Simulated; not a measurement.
# InSb: a line through an energy map, part 2 of 2

Aim: follow the energy of InSb (Pmm2, No. 25; 2 atoms in the cell) along one coordinate, volume per atom at fixed shape, with the other held at shift of Sb2 along [0 0 1] = 0.10 Å.

DFT PBE, scalar-relativistic, plane waves, PAW. The steps go on from the part before.

### 9 Point (0.10 Å, 30.57 Å³)

Input file input.yaml:

```yaml
crystal:
  lattice:
    - [3.1181262308, 0.0, 0.0]
    - [0.0, 6.2886615977, 0.0]
    - [0.0, 0.0, 3.1180833678]
  atoms:
    - { symbol: In, position: [0.0, 0.0, 0.1241832772] }
    - { symbol: Sb, position: [0.0, 0.5, 0.1581702433] }
basis:
  ecutwfc: 420
kpoints:
  mp_grid: { grid: [14, 8, 14] }
hamiltonian:
  xc: pbe
  pseudopotentials: { kind: paw, paw: { folder: soft_1 } }
scf:
  occupations: { method: gaussian, width: 0.15 }
output:
  forces: true
  stress: true
  eigenvalues: true
```

Launch:

```bash
dft run input.yaml --threads 2 --pin off --max-ram 4096MiB --backend cpu --events-out ev --progress --plain --runs-dir out
```

Output (excerpt; [...] marks lines left out):

```text
[...]
SCF converged after 8 iterations
Free energy (F): -12082.352122 eV
[...]
E sigma→0 (E₀):  -12082.345670 eV
Entropy (-TS):   -0.012904 eV (-6.452 meV/atom)
Fermi energy:    8.941127 eV
[...]
--- Forces (eV/Å), atoms counted from 1 ---
  atom   1  In     0.00000000     0.00000000     0.00565931
  atom   2  Sb     0.00000000     0.00000000    -0.00566092
[...]
--- Stress (GPa, compression-positive) ---
       -1.097915       0.000000       0.000000
        0.000000      -1.030839       0.000000
        0.000000       0.000000      -1.066376
  P = ⅓ Tr σ = -1.0650 GPa (-10.650 kbar)
--- Band table (eV; the first three rows and the last of 320) ---
  k-point 0: bands = ["-20.1283", "-20.0064", "-19.9627", "-19.9458", "-19.9457", "-5.9495", "-5.7409", "-5.4268", "-5.4266", "-5.3527", "-2.3647", "2.2288", "4.6027", "12.9945", "12.9995", "13.9593", "16.8279", "17.2430"]
[...]
```

Run time: 18 s. Hardware: 2 threads of Arm Neoverse V1, shared host; peak memory 0.6 GiB.

Energy on the map's scale: 2.8 meV/atom.

### 10 The run at (0.10 Å, 31.36 Å³)

input.yaml, as its differences from that of step 9:

```diff
@@ -2,5 +2,5 @@
   lattice:
-    - [3.1181262308, 0.0, 0.0]
-    - [0.0, 6.2886615977, 0.0]
-    - [0.0, 0.0, 3.1180833678]
+    - [3.1448908357, 0.0, 0.0]
+    - [0.0, 6.3426406644, 0.0]
+    - [0.0, 0.0, 3.1448476049]
   atoms:
@@ -21 +21,5 @@
   eigenvalues: true
+  write_density: true
+  write_potential: true
+  elf: true
+  volumetric_format: npy
```

Launch:

```bash
dft run input.yaml --threads 2 --pin off --max-ram 4096MiB --backend cpu --events-out ev --progress --plain --runs-dir out
```

Output (excerpt; [...] marks lines left out):

```text
Warning: RAYON_NUM_THREADS=2 ignored (pool sized by the plan → 2); use --threads N
[...]
Pseudopotentials: kind: paw
Pseudopotential: In, paw, valence charge 13, recommended cutoff 420 eV (normal), <dir>
Pseudopotential: Sb, paw, valence charge 15, recommended cutoff 420 eV (normal), <dir>
Functional definition: PBE
[...]
Crystal: 2 atoms, lattice volume = 62.730 Å³
Basis set: ecut = 420 eV, 1229 PW (Γ), exchange–correlation on 48×90×48 points (8 copies of the dense FFT grid, shifted against one another)
Bands: 18, of which v1, the nominal top of the filled ones, is band 14 counted from 1 (13 counted from 0)
Symmetry: 4 space group operations
Space group: Pmm2 (ITA 25), of the structure as read, at distance tolerance 4.0e-5 Å
k-points: 320 of 1568 (time reversal used)
[...]
SCF iter   1: F=—  HF=-12082.608348 eV  |F-HF|=—  |Δ(HF+E_count)|=         —  Δρ=2.14e-2  dr2=1.49e0  ethr=3.10e-3  ⟨swp⟩=5.7  Hψ=29025  notcnv=0
[...]
SCF iter   8: F=-12082.336970 eV  HF=-12082.336970 eV  |F-HF|=2.00e-9  |Δ(HF+E_count)|=   1.02e-7  Δρ=4.65e-6  dr2=1.98e-8  ethr=3.57e-10  ⟨swp⟩=11.4  Hψ=46183  notcnv=0
[...]
SCF converged after 8 iterations
Free energy (F): -12082.336970 eV
[...]
E sigma→0 (E₀):  -12082.330309 eV
Entropy (-TS):   -0.013321 eV (-6.660 meV/atom)
Fermi energy:    8.600567 eV
[...]
--- Forces (eV/Å), atoms counted from 1 ---
  atom   1  In     0.00000000     0.00000000     0.00666522
  atom   2  Sb     0.00000000     0.00000000    -0.00666798
[...]
--- Stress (GPa, compression-positive) ---
       -2.035563       0.000000       0.000000
        0.000000      -1.861256       0.000000
        0.000000       0.000000      -2.006291
  P = ⅓ Tr σ = -1.9677 GPa (-19.677 kbar)
--- Band table (eV; the first three rows and the last of 320) ---
  k-point 0: bands = ["-20.4407", "-20.3247", "-20.2896", "-20.2708", "-20.2707", "-6.2535", "-6.0516", "-5.7618", "-5.7616", "-5.6952", "-2.5521", "1.9643", "4.3974", "12.5534", "12.5580", "13.5255", "16.4140", "16.7923"]
[...]
```

It took 24 s on 2 threads of Arm Neoverse V1, shared host; peak memory 0.6 GiB.

Density in a lattice plane of the grid's cell (edges 6.34 and 3.14 Å, at 0.000 of the third edge), which holds In and Sb.

Values in e/Å³, 6 rows by 12 columns:
```
 0.83  0.41  0.14  0.09  0.16  0.35  0.54  0.35  0.16  0.09  0.14  0.41
 0.18  0.14  0.07  0.06  0.09  0.18  0.24  0.18  0.09  0.06  0.07  0.14
 0.29  0.19  0.09  0.07  0.14  0.31  0.43  0.31  0.14  0.07  0.09  0.19
 2.94  1.15  0.22  0.14  0.32  1.71  4.99  1.71  0.32  0.14  0.22  1.15
 9.85  4.28  0.40  0.20  0.48  5.24 15.16  5.24  0.48  0.20  0.40  4.28
 6.67  2.86  0.32  0.16  0.35  2.00  5.96  2.00  0.35  0.16  0.32  2.86
```
Columns run along the first of these edges and rows up along the second, over one cell in 12 and 6 even steps from the bottom left corner. Atoms in the plane (fractional): In at (0.00, 0.12), Sb at (0.50, 0.16).

ELF in the same plane.

Ten even steps from '0' (0.01) to '9' (0.58):
```
334444578876567887544443
444443357887778875334444
555432124678887642123455
555432124678887642123455
444433357887778875333444
444444588765556788544444
124445798742124789754442
002445898620102689854420
001445898620102689854410
003445798742124789754430
```
Columns run along the first of these edges and rows up along the second, over one cell in 24 and 10 even steps from the bottom left corner. Atoms in the plane (fractional): In at (0.00, 0.12), Sb at (0.50, 0.16).

Both are smooth fields of the valence electrons: close to the nuclei they are not physical.

The highest ELF values outside the cores: 0.59 on the Sb–In line, 1.4 Å from Sb; 0.52 on the Sb–Sb line, 1.4 Å from Sb.

Energy on the map's scale: 10.4 meV/atom.

### 11 Variant: occupations.method tetrahedron, ecutwfc left out, width left out

Input file input.yaml:

```yaml
crystal:
  lattice:
    - [3.1448908357, 0.0, 0.0]
    - [0.0, 6.3426406644, 0.0]
    - [0.0, 0.0, 3.1448476049]
  atoms:
    - { symbol: In, position: [0.0, 0.0, 0.1241832772] }
    - { symbol: Sb, position: [0.0, 0.5, 0.1581702433] }
kpoints:
  mp_grid: { grid: [14, 8, 14] }
hamiltonian:
  xc: pbe
  pseudopotentials: { kind: paw, paw: { folder: soft_1 } }
scf:
  occupations: { method: tetrahedron }
output:
  forces: true
  eigenvalues: true
  stress: true
```

Launch:

```bash
dft run input.yaml --threads 2 --pin off --max-ram 4096MiB --backend cpu --events-out ev --progress --plain --runs-dir out
```

Output (excerpt; [...] marks lines left out):

```text
Warning: output.forces, output.stress, relax.cell or npt_langevin: where a Kohn–Sham band that disperses or a degenerate level is filled in part under the method tetrahedron, the forces or the stress that this run publishes need not agree with its energy (scf.occupations.method in the [...]
Warning: RAYON_NUM_THREADS=2 ignored (pool sized by the plan → 2); use --threads N
[...]
Pseudopotentials: kind: paw
Pseudopotential: In, paw, valence charge 13, recommended cutoff 420 eV (normal), <dir>
Pseudopotential: Sb, paw, valence charge 15, recommended cutoff 420 eV (normal), <dir>
Functional definition: PBE
[...]
Crystal: 2 atoms, lattice volume = 62.730 Å³
Basis set: ecut = 420 eV, 1229 PW (Γ), exchange–correlation on 48×90×48 points (8 copies of the dense FFT grid, shifted against one another)
Bands: 18, of which v1, the nominal top of the filled ones, is band 14 counted from 1 (13 counted from 0)
Symmetry: 4 space group operations
Space group: Pmm2 (ITA 25), of the structure as read, at distance tolerance 4.0e-5 Å
[...]
SCF iter   8: F=-12082.339080 eV  HF=-12082.339080 eV  |F-HF|=5.02e-10  |Δ(HF+E_count)|=   1.10e-6  Δρ=5.41e-6  dr2=2.85e-8  ethr=3.57e-10  ⟨swp⟩=5.2  Hψ=20740  notcnv=0
[...]
SCF converged after 8 iterations
Stability not checked: this state was not tested for a lower state beside it, because cold or Methfessel-Paxton smearing, or corrected tetrahedra, fill the levels in a way that the test cannot read (fill_not_monotonic; see scf.lower_state_search)
Free energy (F): -12082.339080 eV
[...]
E sigma→0 (E₀):  -12082.339080 eV
Entropy (-TS):   0.000002 eV (0.001 meV/atom)
Fermi energy:    8.613922 eV
[...]
--- Forces (eV/Å), atoms counted from 1 ---
  atom   1  In     0.00000000     0.00000000     0.00537484
  atom   2  Sb     0.00000000     0.00000000    -0.00537457
[...]
--- Stress (GPa, compression-positive) ---
       -2.263958       0.000000       0.000000
        0.000000      -1.613413       0.000000
        0.000000       0.000000      -2.232817
  P = ⅓ Tr σ = -2.0367 GPa (-20.367 kbar)
--- Band table (eV; the first three rows and the last of 320) ---
  k-point 0: bands = ["-20.4468", "-20.3227", "-20.2962", "-20.2707", "-20.2706", "-6.2500", "-6.0478", "-5.7585", "-5.7583", "-5.6915", "-2.5551", "1.9673", "4.4009", "12.5486", "12.5532", "13.5283", "16.4085", "16.7932"]
[...]
```

Run time: 19 s. Hardware: 2 threads of Arm Neoverse V1, shared host; peak memory 0.61 GiB.

```csv
run,ending,energy change,pressure (GPa),gap (eV),force (eV/Å),cycles,time
step 10,converged,0,-2.0,0.00,0.01,8,24 s
variant,converged,-4.4 meV/atom (σ→0),-2.0,0.00,0.01,8,19 s
```

Changing the smearing moves the energy by -4.4 meV/atom (σ→0 values).

### 12 Point (0.10 Å, 32.16 Å³)

input.yaml, as its differences from that of step 10:

```diff
@@ -2,5 +2,5 @@
   lattice:
-    - [3.1448908357, 0.0, 0.0]
-    - [0.0, 6.3426406644, 0.0]
-    - [0.0, 0.0, 3.1448476049]
+    - [3.1712074731, 0.0, 0.0]
+    - [0.0, 6.3957162664, 0.0]
+    - [0.0, 0.0, 3.1711638806]
   atoms:
@@ -21,5 +21 @@
   eigenvalues: true
-  write_density: true
-  write_potential: true
-  elf: true
-  volumetric_format: npy
```

Launch:

```bash
dft run input.yaml --threads 2 --pin off --max-ram 4096MiB --backend cpu --events-out ev --progress --plain --runs-dir out
```

Output (excerpt; [...] marks lines left out):

```text
[...]
SCF converged after 8 iterations
Free energy (F): -12082.313592 eV
[...]
E sigma→0 (E₀):  -12082.306654 eV
Entropy (-TS):   -0.013876 eV (-6.938 meV/atom)
Fermi energy:    8.276258 eV
[...]
--- Forces (eV/Å), atoms counted from 1 ---
  atom   1  In     0.00000000     0.00000000     0.00748948
  atom   2  Sb     0.00000000     0.00000000    -0.00748949
[...]
--- Stress (GPa, compression-positive) ---
       -2.821244       0.000000       0.000000
        0.000000      -2.567320       0.000000
        0.000000       0.000000      -2.793917
  P = ⅓ Tr σ = -2.7275 GPa (-27.275 kbar)
--- Band table (eV; the first three rows and the last of 320) ---
  k-point 0: bands = ["-20.7388", "-20.6283", "-20.6009", "-20.5804", "-20.5804", "-6.5441", "-6.3487", "-6.0809", "-6.0807", "-6.0211", "-2.7311", "1.7134", "4.2025", "12.1326", "12.1370", "13.1116", "16.0177", "16.3575"]
[...]
```

Run time: 18 s. Hardware: 2 threads of Arm Neoverse V1, shared host; peak memory 0.62 GiB.

That is 22.1 meV/atom from the zero.

### 13 What came out

This closing draws on all 2 parts.

| volume per atom at fixed shape (Å³) | step | energy (meV/atom) | slope (meV/atom per Å³) | pressure (GPa) | largest force on an atom (eV/Å) |
| --- | --- | --- | --- | --- | --- |
| 27.39 | 3 | 30.3 | −27.5 | 4.4 | 0.001 |
| 28.19 | 6 | 12.8 | −16.9 | 2.7 | 0.001 |
| 28.98 | 7 | 3.1 | −7.8 | 1.2 | 0.003 |
| 29.78 | 8 | 0.1 | 0.0 | 0.0 | 0.004 |
| 30.57 | 9 | 2.8 | 6.6 | −1.1 | 0.006 |
| 31.36 | 10 | 10.4 | 12.3 | −2.0 | 0.007 |
| 32.16 | 12 | 22.1 | 17.0 | −2.7 | 0.007 |

Energies count from the relaxed crystal. Slopes come from the forces (and the stress, where the cell changes), not from differences of energies.

```csv
run,outcome
"step 4, run with an altered structure (against step 3)","converged, 9 SCF cycles; not a sound result"
"step 11, run with occupations.method tetrahedron, ecutwfc left out, width left out (against step 10)",-4.4 meV/atom
```

In words: Of the points computed the energy is lowest at 29.78 Å³, 0.1 meV/atom from the zero. A fit to energies and slopes at the lowest point and its two neighbours puts the minimum at 29.773 Å³, with a curvature of about 9 meV/atom per (Å³)². V·d²E/dV² there is about 43 GPa, a bulk modulus under this line's constraint. The highest point computed, at 27.39 Å³, lies 30.2 meV/atom above the lowest. This is one cut through a surface in two coordinates; the map's lowest point lies off it. With the other coordinates free, the energies away from the reference would be the same or lower. The runs treat Sb without spin-orbit coupling.

